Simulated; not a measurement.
**Si with one N guest: a line through a two-coordinate scan**

Aim: follow the energy of Si with one N guest (9 atoms in the cell) along one coordinate, place of N9 along a2, with the other held at place of N9 along a1 = 0.1.

Method: DFT LDA, scalar-relativistic, plane waves, PAW.

34 further runs of the same task are left out: 34 set aside as unsound or not needed.

### 1 The starting structure

Symmetry: R-3, No. 148, trigonal system. The conventional cell has a = 9.316 Å, b = 9.316 Å, c = 5.579 Å, α = 90.00°, β = 90.00°, γ = 120.00°. Si (site symmetry 1) is surrounded by 4 Si at 2.35 to 2.36 Å. Around Si (site symmetry 3) lie 4 Si at 2.35 to 2.40 Å.

Structure file:

```
CELL_PARAMETERS angstrom
4.65798 2.68929 1.85981
-4.65798 2.68929 1.85981
0.00000 -5.37858 1.85981
ATOMIC_POSITIONS crystal
Si 0.02306 0.72142 0.52535
Si 0.97694 0.27858 0.47465
Si 0.71550 0.71550 0.71550
Si 0.27858 0.47465 0.97694
Si 0.47465 0.97694 0.27858
Si 0.72142 0.52535 0.02306
Si 0.28450 0.28450 0.28450
Si 0.52535 0.02306 0.72142
```

It goes back to an entry of the Materials Project, which need not be the stable form.

It is the result of an earlier relaxation at this level (volume 17.47 Å³/atom; gap on the mesh: none (metal)).

### 2 What is varied

Atoms count from 1 in the order of the input.

A guest moved over a lattice plane through the rigid host; the plane is (0 2 1) of the conventional cell, through Si6.

The axes are (1) place of N9 along a1: 10 values from 0.0 to 0.9, periodic; (2) place of N9 along a2: 10 values from 0.0 to 0.9, periodic.

Nothing else is relaxed (host rigid, guest held in the plane). Points are written as (first, second).

The two vectors of the plane (Å): (4.658, 2.689, -3.720); (-4.658, 2.689, -3.720).

### 3 The run at (1/10, 2/10) of the map's two axes

The input, input.yaml:

```yaml
crystal:
  lattice:
    - [4.6579848274, 2.689288794, 1.8598059153]
    - [-4.6579848274, 2.689288794, 1.8598059153]
    - [0.0, -5.378577588, 1.8598059153]
  atoms:
    - { symbol: Si, position: [0.0230623328, 0.721416578, 0.5253456073] }
    - { symbol: Si, position: [0.9769376672, 0.278583422, 0.4746543927] }
    - { symbol: Si, position: [0.7155045384, 0.7155045384, 0.7155045384] }
    - { symbol: Si, position: [0.278583422, 0.4746543927, 0.9769376672] }
    - { symbol: Si, position: [0.4746543927, 0.9769376672, 0.278583422] }
    - { symbol: Si, position: [0.721416578, 0.5253456073, 0.0230623328] }
    - { symbol: Si, position: [0.2844954616, 0.2844954616, 0.2844954616] }
    - { symbol: Si, position: [0.5253456073, 0.0230623328, 0.721416578] }
    - { symbol: "N", position: [0.521416578, 0.4253456073, -0.2769376672] }
basis:
  ecutwfc: 420
kpoints:
  mp_grid: { grid: [6, 6, 6] }
hamiltonian:
  xc: lda
  pseudopotentials: { kind: paw, paw: { folder: soft_1 } }
scf:
  occupations: { method: gaussian, width: 0.15 }
output:
  forces: true
  stress: true
  eigenvalues: true
  write_density: true
  write_potential: true
  elf: true
  volumetric_format: npy
```

Started as:

```bash
$ dft run input.yaml --threads 4 --pin off --max-ram 8192MiB --backend cpu --events-out ev --progress --plain --runs-dir out
```

What it wrote, shortened:

```text
Warning: <dir> the record states the generating functional pbe (its physics header spells it `PBE`), which answers neither for hamiltonian.xc's functional nor for the lda family's — results may be inconsistent (PPs are generated against a specific XC)
[...]
Warning: RAYON_NUM_THREADS=4 ignored (pool sized by the plan → 4); use --threads N
[...]
Pseudopotentials: kind: paw
Pseudopotential: Si, paw, valence charge 4, recommended cutoff 420 eV (normal), <dir>
Pseudopotential: N, paw, valence charge 5, recommended cutoff 420 eV (normal), <dir>
Functional definition: SPW92
[...]
Crystal: 9 atoms, lattice volume = 139.783 Å³
Basis set: ecut = 420 eV, 2737 PW (Γ)
Bands: 28, of which v1, the nominal top of the filled ones, is band 19 counted from 1 (18 counted from 0)
Symmetry: 1 space group operations
Space group: P1 (ITA 1), of the structure as read, at distance tolerance 5.2e-5 Å
k-points: 112 of 216 (time reversal used)
[...]
SCF iter   1: F=—  HF=-5238.637945 eV  |F-HF|=—  |Δ(HF+E_count)|=         —  Δρ=6.02e-2  dr2=4.81e0  ethr=3.10e-3  ⟨swp⟩=7.6  Hψ=19545  notcnv=0
[...]
SCF iter   8: F=-5237.116560 eV  HF=-5237.116560 eV  |F-HF|=6.78e-9  |Δ(HF+E_count)|=   4.93e-8  Δρ=3.23e-6  dr2=2.08e-8  ethr=2.70e-10  ⟨swp⟩=17.3  Hψ=26909  notcnv=0
[...]
SCF converged after 8 iterations
Free energy (F): -5237.116560 eV
[...]
E sigma→0 (E₀):  -5237.097312 eV
Entropy (-TS):   -0.038497 eV (-4.277 meV/atom)
Fermi energy:    8.343380 eV
[...]
--- Forces (eV/Å), atoms counted from 1 ---
  atom   1  Si    -0.12701510    -0.08409749     0.26429382
  atom   2  Si    -0.32443999    -0.10631345    -0.53542339
  atom   3  Si    -1.48704838     3.48596123     2.01909637
  atom   4  Si    -1.12286071    -0.75462842    -0.35138280
  atom   5  Si     0.34099275     0.20584232    -0.23191432
  atom   6  Si     5.55605483    -8.54473820    10.05669197
  atom   7  Si     0.29324444    -0.43110863    -0.72762442
  atom   8  Si     0.98072843    -0.46333492    -0.11447901
[...]
--- Stress (GPa, compression-positive) ---
        9.259110      -6.503242       4.370029
       -6.503242      17.652633      -7.988797
        4.370029      -7.988798      16.277879
  P = ⅓ Tr σ = 14.3965 GPa (143.965 kbar)
--- Band table (eV; the first three rows and the last of 112) ---
  k-point 0: bands = ["-10.5721", "-3.6305", "-2.2957", "-0.8499", "-0.6149", "0.5013", "1.0397", "1.2597", "2.4252", "2.5950", "3.2216", "3.4008", "3.9897", "4.9942", "5.4759", "6.0919", "7.3801", "8.3991", "8.6249", "9.3493", "10.0573", "10.7470", "11.8141", "12.3128", "12.7253", [...]
[...]
```

Wall time 14 s (4 threads of Arm Neoverse V2, shared host); peak memory 0.61 GiB.

Density in a lattice plane of the grid's cell (edges 5.69 and 5.69 Å, at 0.716 of the third edge), which holds Si and N.

Values in e/Å³, 12 rows by 12 columns:
```
0.20 0.24 0.29 0.37 0.45 0.39 0.33 0.50 0.46 0.31 0.22 0.19
0.34 0.31 0.31 0.33 0.30 0.29 0.36 0.50 0.53 0.35 0.37 0.38
0.33 0.27 0.24 0.19 0.14 0.15 0.26 0.43 0.29 0.19 0.43 0.44
0.21 0.20 0.18 0.12 0.08 0.10 0.24 0.39 0.24 0.22 0.38 0.28
0.14 0.18 0.18 0.13 0.09 0.17 0.55 0.99 0.71 0.36 0.20 0.13
0.15 0.27 0.30 0.21 0.19 0.64 2.36 2.63 0.92 0.24 0.09 0.09
0.24 0.45 0.46 0.29 0.35 1.76 3.58 2.99 0.63 0.13 0.06 0.10
0.31 0.50 0.43 0.25 0.36 1.41 2.44 1.09 0.26 0.09 0.07 0.13
0.24 0.32 0.24 0.14 0.18 0.42 0.53 0.35 0.20 0.12 0.09 0.13
0.13 0.14 0.11 0.08 0.11 0.22 0.33 0.36 0.31 0.17 0.09 0.09
0.07 0.08 0.09 0.11 0.20 0.32 0.23 0.25 0.33 0.18 0.08 0.06
0.09 0.12 0.16 0.24 0.39 0.37 0.16 0.25 0.37 0.20 0.10 0.08
```
Columns run along the first of these edges and rows up along the second, over one cell in 12 and 12 even steps from the bottom left corner. Atoms in the plane (fractional): Si at (0.72, 0.72), Si at (0.53, 0.02), N at (0.52, 0.43).

ELF in the same plane.

Ten even steps from ' ' (0.05) to '@' (0.93):
```
==++++**##%%@@@@@@@@**==--==**%%%%##**==--------
####****##%%@@@@@@%%**++++##@@@@@@%%##**++++**##
%%##****##%%%%%%%%##****##@@@@@@@@%%**++**%%%%%%
%%##++++++**##****++++**##@@@@@@%%++====##@@@@@@
%%**++====++====--::--==**####**========##@@@@@@
**++======--::....  ..::====--::::----==##%%%%##
========--::..        ..::----::::..::--**##**++
------==----..      ..--++**##**++------====----
::--==++====::..  ..--**##%%%%%%##++--::::......
--++**####**--....--##%%##**##%%##++--..      ..
++##%%@@%%##==::::**%%**::..==####==..      ..::
##%%@@@@@@%%==::--##%%++..::**##**--        ..==
%%@@@@@@@@##--..==##%%##**##%%**--..        ::++
%%@@@@@@%%++::..--**##%%%%##++--..        ..--++
##%%%%%%**--..  ..--++++++==--::::::....  ..::++
++****++--..      ....::----========--..    ..--
::----::..        ..::----====++**++==::      ..
  ....      ..::--====------====++++==::        
    ....::--==**####++--========++++==::        
..::--==++**##%%@@%%**======--++****==::..    ..
```
Columns run along the first of these edges and rows up along the second, over one cell in 24 and 20 even steps from the bottom left corner. Atoms in the plane (fractional): Si at (0.72, 0.72), Si at (0.53, 0.02), N at (0.52, 0.43).

Both are smooth fields of the valence electrons: close to the nuclei they are not physical.

Maxima of ELF outside the ion cores: 0.95 on the Si–Si line, 1.2 Å from Si; 0.92 beside Si, off the lines to its neighbours, 0.9 Å from Si; 0.87 on the N–Si line, 0.6 Å from N.

### 4 The run at (1/10, 3/10) of the map's two axes

Edit input.yaml of step 3 so:

```diff
@@ -14,3 +14,3 @@
     - { symbol: Si, position: [0.5253456073, 0.0230623328, 0.721416578] }
-    - { symbol: "N", position: [0.521416578, 0.4253456073, -0.2769376672] }
+    - { symbol: "N", position: [0.421416578, 0.4253456073, -0.3769376672] }
 basis:
@@ -28,5 +28 @@
   eigenvalues: true
-  write_density: true
-  write_potential: true
-  elf: true
-  volumetric_format: npy
```

Started as:

```bash
$ dft run input.yaml --threads 4 --pin off --max-ram 8192MiB --backend cpu --events-out ev --progress --plain --runs-dir out
```

What it wrote, shortened:

```text
Warning: <dir> the record states the generating functional pbe (its physics header spells it `PBE`), which answers neither for hamiltonian.xc's functional nor for the lda family's — results may be inconsistent (PPs are generated against a specific XC)
[...]
Warning: RAYON_NUM_THREADS=4 ignored (pool sized by the plan → 4); use --threads N
[...]
Pseudopotentials: kind: paw
Pseudopotential: Si, paw, valence charge 4, recommended cutoff 420 eV (normal), <dir>
Pseudopotential: N, paw, valence charge 5, recommended cutoff 420 eV (normal), <dir>
Functional definition: SPW92
[...]
Crystal: 9 atoms, lattice volume = 139.783 Å³
Basis set: ecut = 420 eV, 2737 PW (Γ)
Bands: 28, of which v1, the nominal top of the filled ones, is band 19 counted from 1 (18 counted from 0)
Symmetry: 1 space group operations
Space group: P1 (ITA 1), of the structure as read, at distance tolerance 5.2e-5 Å
k-points: 112 of 216 (time reversal used)
[...]
SCF iter   1: F=—  HF=-5239.927404 eV  |F-HF|=—  |Δ(HF+E_count)|=         —  Δρ=5.34e-2  dr2=3.82e0  ethr=3.10e-3  ⟨swp⟩=7.5  Hψ=19545  notcnv=0
[...]
SCF iter   8: F=-5238.766489 eV  HF=-5238.766489 eV  |F-HF|=4.59e-9  |Δ(HF+E_count)|=   2.34e-8  Δρ=2.55e-6  dr2=1.35e-8  ethr=2.70e-10  ⟨swp⟩=12.2  Hψ=17890  notcnv=0
[...]
SCF converged after 8 iterations
Free energy (F): -5238.766489 eV
[...]
E sigma→0 (E₀):  -5238.748110 eV
Entropy (-TS):   -0.036756 eV (-4.084 meV/atom)
Fermi energy:    8.211958 eV
[...]
--- Forces (eV/Å), atoms counted from 1 ---
  atom   1  Si    -0.06030755    -0.13902703     0.08833446
  atom   2  Si    -0.38744265    -0.43190422    -0.10237241
  atom   3  Si    -0.61378524     1.67056937     4.28477686
  atom   4  Si    -0.31838001    -0.43862282     0.45899708
  atom   5  Si     0.28468029     0.12278100    -0.76616685
  atom   6  Si     0.47951705    -0.40273782    -0.09413024
  atom   7  Si     0.89642259     3.66292057    -6.21479734
  atom   8  Si     0.14306946     0.07116723     0.44948512
[...]
--- Stress (GPa, compression-positive) ---
        5.963774       0.144789      -0.974093
        0.144789      11.465991      -4.503042
       -0.974093      -4.503042      15.295773
  P = ⅓ Tr σ = 10.9085 GPa (109.085 kbar)
--- Band table (eV; the first three rows and the last of 112) ---
[... band rows left out ...]
[...]
```

Wall time 11 s (4 threads of Arm Neoverse V2, shared host); peak memory 0.58 GiB.

### 5 The same system, input altered

Edit input.yaml of step 4 so:

```diff
@@ -23,6 +23,7 @@
 scf:
-  occupations: { method: gaussian, width: 0.15 }
+  occupations: { method: fixed }
+  max_iter: 50
 output:
   forces: true
+  eigenvalues: true
   stress: true
-  eigenvalues: true
```

Started as:

```bash
$ dft run input.yaml --threads 4 --pin off --max-ram 8192MiB --backend cpu --events-out ev --progress --plain --runs-dir out
```

What it wrote:

```text
Error: inconsistent input (scf.occupations.method, magnetization): a σ = 0 step fill (method: fixed, or a smearing width below the step floor) cannot realise an odd electron count (37) without a locked total moment — the per-k integer fill puts the same N_el/2 bands in each spin channel; set magnetization.spin_polarized: true with magnetization.spin_locking.lock_magnetization: hard and an odd magnetization.initial_magnetization (the unpaired electron then fills one channel), or use a smearing method with a finite width, such as fermi_dirac
```

Wall time 0.07 s (4 threads of Arm Neoverse V2, shared host); peak memory 0.057 GiB.

### 6 Why it ended so

The program refused the input before any cycle. Its message: «inconsistent input (scf.occupations.method, magnetization): a σ = 0 step fill (method: fixed, or a smearing width below the step floor) cannot realise an odd electron count (37) without a locked total moment ...»

The suspect setting: scf.occupations.method is fixed. Integer fillings are wrong where bands cross the Fermi level, and an odd count or a moment must be fixed by hand.

The cure: set scf.occupations.method to gaussian.

[end of part 1 of 2]
